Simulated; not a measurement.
# InH− (doublet): trial inputs and their diagnosis at distance In1–H2 = 3.085 Å

4 inputs are run for InH− (doublet) as typed; the log has to tell whether the result can be used and what must change.

The runs use an electronic-structure code, Gaussian basis; the settings change from run to run.

18 further runs of the same task are left out: 1 for a known fault of the program, 12 that didn't finish, 5 set aside as unsound or not needed.

### Step 1. The geometry

The geometry derives from a PBE0/def2-TZVPD stationary point (not a proven minimum). One bond is set to the value named and the two fragments are kept rigid. No spin-orbit coupling is included. Elements past krypton take def2 core potentials.

2 atoms, charge -1, spin multiplicity 2.

Atoms are counted from 1 here; the program's logs count them from 0.

No contacts short enough for the rule that draws bonds.

### Step 2. Attempt 1

in.yaml reads:

```yaml
crystal:
  periodic: [false, false, false]
  atoms:
    - {symbol: In, position_ang: [0.000000, 0.000000, 0.000000]}
    - {symbol: H, position_ang: [0.000000, 0.000000, 3.085000]}
basis:
  gaussian: {orbitals: def2-SVPD}
total_charge: -1
magnetization: {spin_polarized: false, initial_magnetization: 1}
correlation: {active_space: {ras: {orbitals: [2, 1, 28], electrons: 25, max_holes: 2, max_particles: 2}, fixed_orbitals: true}}
scf: {lower_state_search: off}
```

Launch:

```console
> dft run in.yaml --threads 1 --pin off --events-out ev --progress --plain --max-ram 2393MiB
```

The program printed:

```text
Functional definition: HF
  name "HF"
  cite "Fock, Z. Phys. 61, 126 (1930) doi:10.1007/BF01340294"
  parent pbe
  exchange = exact_x
  correlation = 0
these checks for a lower state are left out or cut short: stability, starts, cluster_reference, orbital_swaps, neighbouring_geometries, increment
505 factors; integrals over basis functions are off by at most 2.4e-4 eV
mean field evaluation 1: about -5161.6401 eV, gradient 9.7e0 eV
mean field evaluation 2: about -5161.6436 eV, gradient 9.7e0 eV
mean field evaluation 4: about -5162.4684 eV, gradient 7.7e-1 eV
mean field evaluation 8: about -5162.4762 eV, gradient 2.4e-1 eV
mean field -5162.47716391 eV, -189.7175365210 hartree, gradient 1.4e-6 eV, S^2 0.750000; 0 other end points of the search recorded, 0 dependent functions left out
reference -5162.47716391 eV, -189.7175365210 hartree; 12, 11 occupied and 28, 29 virtual orbitals, 505 factors
Error: 25 electrons in 31 orbitals form no window around the highest filled level of the reference
```

Wall time 0.3 s (1 thread of Arm Neoverse V2, shared host).

Diagnosis: The run stopped with an error. The electron count of the restricted space is wrong. Fix: count the correlated electrons again.

### Step 3. Attempt 2

in.yaml reads:

```yaml
crystal:
  periodic: [false, false, false]
  atoms:
    - {symbol: In, position_ang: [0.000000, 0.000000, 0.000000]}
    - {symbol: H, position_ang: [0.000000, 0.000000, 3.085000]}
basis:
  gaussian: {orbitals: def2-SVPD}
total_charge: -1
magnetization: {spin_polarized: false, initial_magnetization: 1}
correlation: {method: sc_nevpt2, electrons: valence, active_space: {window: {electrons: 3, orbitals: 3}, states: [{multiplicity: 2, weights: [1, 1]}], root: 2}}
```

The command is unchanged.

The program printed:

```text
Error: the active space averages no state 2, counted from zero
```

Run time: 0.03 s. Hardware: 1 thread of Arm Neoverse V2, shared host.

Diagnosis: The run was refused. The root asked for lies beyond the states averaged. To mend it, average more states or name a lower root.

### Step 4. Attempt 3

in.yaml reads:

```yaml
crystal:
  periodic: [false, false, false]
  atoms:
    - {symbol: In, position_ang: [0.000000, 0.000000, 0.000000]}
    - {symbol: H, position_ang: [0.000000, 0.000000, 3.085000]}
basis:
  gaussian: {orbitals: def2-SVPD}
total_charge: -1
magnetization: {spin_polarized: false, initial_magnetization: 1}
correlation: {method: sc_nevpt2, electrons: outside_noble_gas}
output: {forces: true}
```

Same command.

The program printed:

```text
Error: this correlation method needs an active space: name one as the reference
```

It took 0.03 s on 1 thread of Arm Neoverse V2, shared host.

What is wrong: The run was refused. This method needs an active space and has none. Cure: add an active_space block.

### Step 5. Attempt 4

in.yaml reads:

```yaml
crystal:
  periodic: [false, false, false]
  atoms:
    - {symbol: In, position_ang: [0.000000, 0.000000, 0.000000]}
    - {symbol: H, position_ang: [0.000000, 0.000000, 3.085000]}
basis:
  gaussian: {orbitals: def2-TZVPP}
total_charge: -1
magnetization: {spin_polarized: false, initial_magnetization: 1}
correlation: {method: ccsdtq, electrons: all}
```

Launched as before.

The program printed:

```text
Functional definition: HF
  name "HF"
  cite "Fock, Z. Phys. 61, 126 (1930) doi:10.1007/BF01340294"
  parent pbe
  exchange = exact_x
  correlation = 0
940 factors; integrals over basis functions are off by at most 1.3e-7 eV
mean field evaluation 1: about -5161.5514 eV, gradient 1.1e1 eV
mean field evaluation 2: about -5161.5589 eV, gradient 1.1e1 eV
mean field evaluation 4: about -5162.6293 eV, gradient 1.3e0 eV
mean field evaluation 8: about -5162.6491 eV, gradient 8.9e-2 eV
mean field evaluation 16: about -5162.5304 eV, gradient 6.3e0 eV
mean field evaluation 32: about -5161.1873 eV, gradient 9.2e-6 eV
mean field evaluation 64: about -5155.1299 eV, gradient 5.2e0 eV
mean field evaluation 96: about -5160.8360 eV, gradient 4.4e0 eV
mean field evaluation 128: about -5154.3539 eV, gradient 2.1e-3 eV
mean field evaluation 160: about -5159.7034 eV, gradient 1.1e1 eV
mean field evaluation 192: about -5158.6181 eV, gradient 7.6e-1 eV
mean field evaluation 224: about -5158.7880 eV, gradient 8.4e-3 eV
mean field evaluation 256: about -5158.7308 eV, gradient 2.9e-1 eV
mean field evaluation 288: about -5161.1872 eV, gradient 9.0e-2 eV
mean field evaluation 320: about -5158.7880 eV, gradient 2.9e-2 eV
mean field evaluation 352: about -5162.6491 eV, gradient 9.0e-3 eV
mean field evaluation 384: about -5158.5709 eV, gradient 6.9e-4 eV
mean field evaluation 416: about -5161.4221 eV, gradient 2.2e-4 eV
mean field evaluation 448: about -5161.1017 eV, gradient 3.5e0 eV
mean field evaluation 480: about -5156.0318 eV, gradient 1.3e-1 eV
mean field evaluation 512: about -5161.1873 eV, gradient 9.2e-6 eV
mean field -5162.64914973 eV, -189.7238568831 hartree, gradient 1.8e-6 eV, S^2 0.750000; 12 other end points of the search recorded, 0 dependent functions left out
mean field evaluation 544: about -5162.6433 eV, gradient 9.6e-1 eV
mean field evaluation 576: about -5161.3459 eV, gradient 7.8e0 eV
mean field evaluation 608: about -5161.6004 eV, gradient 2.7e-4 eV
mean field evaluation 640: about -5161.3271 eV, gradient 8.3e-1 eV
mean field evaluation 672: about -5162.1985 eV, gradient 1.8e-3 eV
determinant -5162.64914973 eV, -189.7238568831 hartree, with singles and doubles -5172.01856582 eV, -190.0681765739 hartree
determinant -5161.42212024 eV, -189.6787643811 hartree, with singles and doubles -5170.83765923 eV, -190.0247790572 hartree
determinant -5161.18725411 eV, -189.6701332102 hartree, with singles and doubles -5170.09818550 eV, -189.9976038986 hartree
determinant -5154.35387268 eV, -189.4190110744 hartree, with no singles and doubles
reference -5162.64914973 eV, -189.7238568831 hartree; 12, 11 occupied and 52, 53 virtual orbitals, 940 factors
Error: with its amplitudes the run needs 250.51 GiB of memory by its plan, which may be too low or too high, and 2.33 GiB are given
refused for memory
```

Run time: 17 s. Hardware: 1 thread of Arm Neoverse V2, shared host; peak memory 0.39 GiB.

Diagnosis: The run was refused for memory. The method is too large for the memory allowed. Cure: freeze cores, shrink the basis or take a lower level.

### Step 6. How the runs ended

```tsv
attempt	level	ended	cause	time
1	CISD/def2-SVPD	stopped by an error	the electron count of the restricted space is wrong	0.3 s
2	NEVPT2(3,3)/def2-SVPD	refused	the root asked for lies beyond the states averaged	0.03 s
3	'sc_nevpt2'/def2-SVPD	refused	this method needs an active space and has none	0.03 s
4	CCSDTQ on ROHF/def2-TZVPP	out of memory	the method is too large for the memory allowed	17 s
```

1 stopped by an error, 2 refused, 1 out of memory.
